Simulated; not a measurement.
# NiS (R3m): the equilibrium volume, part 3 of 3

Aim: the volume at which the pressure of NiS (R3m) vanishes.

DFT r²SCAN, scalar-relativistic, plane waves, PAW (the target; the first runs use scalar-relativistic PBE). Earlier steps stand in the parts before.

## (4) Next volume: 13.643 Å³/atom, shape and atoms relaxed

Input file input.yaml:

```yaml
crystal:
  lattice:
    - [4.7596976705, 2.7480127313, 1.0430972353]
    - [-4.7596976705, 2.7480127313, 1.0430972353]
    - [0.0, -5.4960254627, 1.0430972353]
  atoms:
    - { symbol: Ni, position: [0.3878425407, 0.6500122179, 0.3878425407], spin: 0.05 }
    - { symbol: Ni, position: [0.3878425407, 0.3878425407, 0.6500122179], spin: 0.05 }
    - { symbol: Ni, position: [0.6500122179, 0.3878425407, 0.3878425407], spin: 0.05 }
    - { symbol: S, position: [0.1119963483, 0.776690004, 0.1119963483] }
    - { symbol: S, position: [0.1119963483, 0.1119963483, 0.776690004] }
    - { symbol: S, position: [0.776690004, 0.1119963483, 0.1119963483] }
basis:
  ecutwfc: 500
  ecutrho_ratio: 4
kpoints:
  mp_grid: { grid: [10, 10, 10] }
hamiltonian:
  xc: r2scan
scf:
  occupations: { method: gaussian, width: 0.05 }
output:
  forces: true
  stress: true
  eigenvalues: true
  populations: true
magnetization:
  spin_polarized: true
relax:
  f_tol: 0.01
  max_steps: 40
  cell: { stress_tol: 0.1, fix: [volume] }
```

The run is started by

```
> dft run input.yaml --threads 4 --pin off --max-ram 7168MiB --backend cpu --events-out ev --progress --plain --runs-dir out
```

The program printed, cut to the lines that bear on the results:

```text
Warning: RAYON_NUM_THREADS=4 ignored (pool sized by the plan → 4); use --threads N
[...]
Pseudopotentials: kind: paw
Pseudopotential: Ni, paw, valence charge 18, recommended cutoff 500 eV (meta_gga), Ni.paw
Pseudopotential: S, paw, valence charge 6, recommended cutoff 500 eV (meta_gga), S.paw
Functional definition: r2SCAN
[...]
Crystal: 6 atoms, lattice volume = 81.860 Å³
Basis set: ecut = 500 eV, 2109 PW (Γ), exchange–correlation on 180×180×180 points (64 copies of the dense FFT grid, shifted against one another)
[...]
WARN: the starting moments were not kept: the SCF closed with an absolute magnetisation of 9.8e-6 μB, where they sum to 0.15 μB in size (3 sites). That is at most 0.1 of that sum. Measured as dr2_m measures the in/out step, that magnetisation stands 7.9e-11 eV from none, at or under the [...]
    - { symbol: Ni, position: [0.651131487057611, 0.3884442060213811, 0.3884442060213808] }
    - { symbol: S, position: [0.11135480565006087, 0.7756504894995053, 0.11135480565006076] }
    - { symbol: S, position: [0.11135480565006084, 0.11135480565006084, 0.775650489499505] }
    - { symbol: S, position: [0.7756504894995053, 0.11135480565006087, 0.11135480565006076] }
--- Löwdin populations: 6 sites ---
  site symbol       q [e]    m [muB]
     0     Ni     17.3906     0.0000
     1     Ni     17.3906     0.0000
     2     Ni     17.3906     0.0000
     3      S      6.3653    -0.0000
     4      S      6.3653    -0.0000
     5      S      6.3653    -0.0000
  spilling = 0.010169 (of n_electrons = 72.000000)
```

Run time: 4.2 min. Hardware: 4 threads of Arm Neoverse V2, shared host; peak memory 1.3 GiB.

Step by step:

```tsv
step	energy from step 1 (meV/atom)	largest force component (eV/Å)	pressure (GPa)	volume (Å³/atom)
1	0.0	0.056	-0.17	13.643
2	-0.1	0.035	-0.24	13.643
3	-0.1	0.003	-0.36	13.643
4	-0.1	0.003	-0.36	13.643
```

Step 1 is the start. Step 4 repeats the geometry before it on a plane-wave basis chosen anew for the final cell, which leaves the energy as it was. The run keeps the 6 symmetry operations that it found, so it can't reach a distortion that breaks them.

Read off: volume 13.643 Å³/atom, pressure -0.36 GPa, no gap, no moment left.

## (5) Volume 13.605 Å³/atom, shape and atoms relaxed

Input file input.yaml:

```yaml
crystal:
  lattice:
    - [4.7533577229, 2.7443523608, 1.0429728038]
    - [-4.7533577229, 2.7443523608, 1.0429728038]
    - [0.0, -5.4887047217, 1.0429728037]
  atoms:
    - { symbol: Ni, position: [0.388444206, 0.6511314871, 0.388444206], spin: 0.05 }
    - { symbol: Ni, position: [0.388444206, 0.388444206, 0.6511314871], spin: 0.05 }
    - { symbol: Ni, position: [0.6511314871, 0.388444206, 0.388444206], spin: 0.05 }
    - { symbol: S, position: [0.1113548057, 0.7756504895, 0.1113548057] }
    - { symbol: S, position: [0.1113548057, 0.1113548057, 0.7756504895] }
    - { symbol: S, position: [0.7756504895, 0.1113548057, 0.1113548057] }
basis:
  ecutwfc: 500
  ecutrho_ratio: 4
kpoints:
  mp_grid: { grid: [10, 10, 10] }
hamiltonian:
  xc: r2scan
scf:
  occupations: { method: gaussian, width: 0.05 }
output:
  forces: true
  stress: true
  eigenvalues: true
  populations: true
magnetization:
  spin_polarized: true
relax:
  f_tol: 0.01
  max_steps: 40
  cell: { stress_tol: 0.1, fix: [volume] }
```

The run is started by

```
> dft run input.yaml --threads 4 --pin off --max-ram 7168MiB --backend cpu --events-out ev --progress --plain --runs-dir out
```

The program printed, cut to the lines that bear on the results:

```text
Warning: RAYON_NUM_THREADS=4 ignored (pool sized by the plan → 4); use --threads N
[...]
[... 4 set-up lines as earlier in the session ...]
[...]
Crystal: 6 atoms, lattice volume = 81.633 Å³
Basis set: ecut = 500 eV, 2109 PW (Γ), exchange–correlation on 180×180×180 points (64 copies of the dense FFT grid, shifted against one another)
[...]
WARN: the starting moments were not kept: the SCF closed with an absolute magnetisation of 7.5e-5 μB, where they sum to 0.15 μB in size (3 sites). That is at most 0.1 of that sum. Measured as dr2_m measures the in/out step, that magnetisation stands 4.5e-9 eV from none, at or under the [...]
    - { symbol: Ni, position: [0.6511599921933158, 0.3884862726769675, 0.3884862726769674] }
    - { symbol: S, position: [0.11135366039655625, 0.7755401416596372, 0.11135366039655614] }
    - { symbol: S, position: [0.11135366039655609, 0.11135366039655609, 0.7755401416596371] }
    - { symbol: S, position: [0.7755401416596372, 0.11135366039655625, 0.11135366039655614] }
--- Löwdin populations: 6 sites ---
  site symbol       q [e]    m [muB]
     0     Ni     17.3913     0.0000
     1     Ni     17.3913     0.0000
     2     Ni     17.3913     0.0000
     3      S      6.3639     0.0000
     4      S      6.3639     0.0000
     5      S      6.3639     0.0000
  spilling = 0.010199 (of n_electrons = 72.000000)
```

It took 3.6 min on 4 threads of Arm Neoverse V2, shared host; peak memory 1.3 GiB.

Step by step:

```tsv
step	energy from step 1 (meV/atom)	largest force component (eV/Å)	pressure (GPa)	volume (Å³/atom)
1	0.0	0.013	0.04	13.605
2	0.0	0.005	0.02	13.605
3	0.0	0.005	0.02	13.605
```

Step 1 is the start. Step 3 repeats the geometry before it on a plane-wave basis chosen anew for the final cell, which leaves the energy as it was. The run keeps the 6 symmetry operations that it found, so it can't reach a distortion that breaks them.

Result: volume 13.605 Å³/atom, pressure 0.02 GPa, a metal on this mesh, no moment left.

## (6) Pressure against volume so far

```tsv
step	level	mesh	relaxed	volume (Å³/atom)	pressure (GPa)
2	PBE	6×6×6	all	13.851	0.10
3	r²SCAN	10×10×10	shape, atoms	13.851	-2.25
4	r²SCAN	10×10×10	shape, atoms	13.643	-0.36
5	r²SCAN	10×10×10	shape, atoms	13.605	0.02
```

The cell before and after:

| cell as typed | before | after | change |
| --- | --- | --- | --- |
| a (Å) | 5.664 | 5.587 | -1.3 % |
| b (Å) | 5.664 | 5.587 | -1.3 % |
| c (Å) | 5.664 | 5.587 | -1.3 % |
| α (°) | 116.64 | 116.60 | -0.04° |
| β (°) | 116.64 | 116.60 | -0.04° |
| γ (°) | 116.64 | 116.60 | -0.04° |
| volume (Å³/atom) | 14.098 | 13.605 | -3.5 % |
| shortest distance (Å) | 2.271 | 2.246 | -1.1 % |
| space group | R3m | R3m | same |

## (7) Outcome

What follows sums up all 3 parts. Changes of volume or cell count from the first structure of part 1.

| quantity | value |
| --- | --- |
| volume | 13.605 Å³/atom |
| pressure | 0.02 GPa |
| conventional cell | a = 9.508 Å, b = 9.508 Å, c = 3.128 Å, α = 90.00°, β = 90.00°, γ = 120.00° |
| gap on the mesh | none (metal) |

What this shows: Over the 4 runs shown the cell moved from 14.10 to 13.61 Å³/atom, a change of -3.5 %, where the pressure is zero within 0.02 GPa. A run loses the moments it was seeded with; other starts can end magnetic.
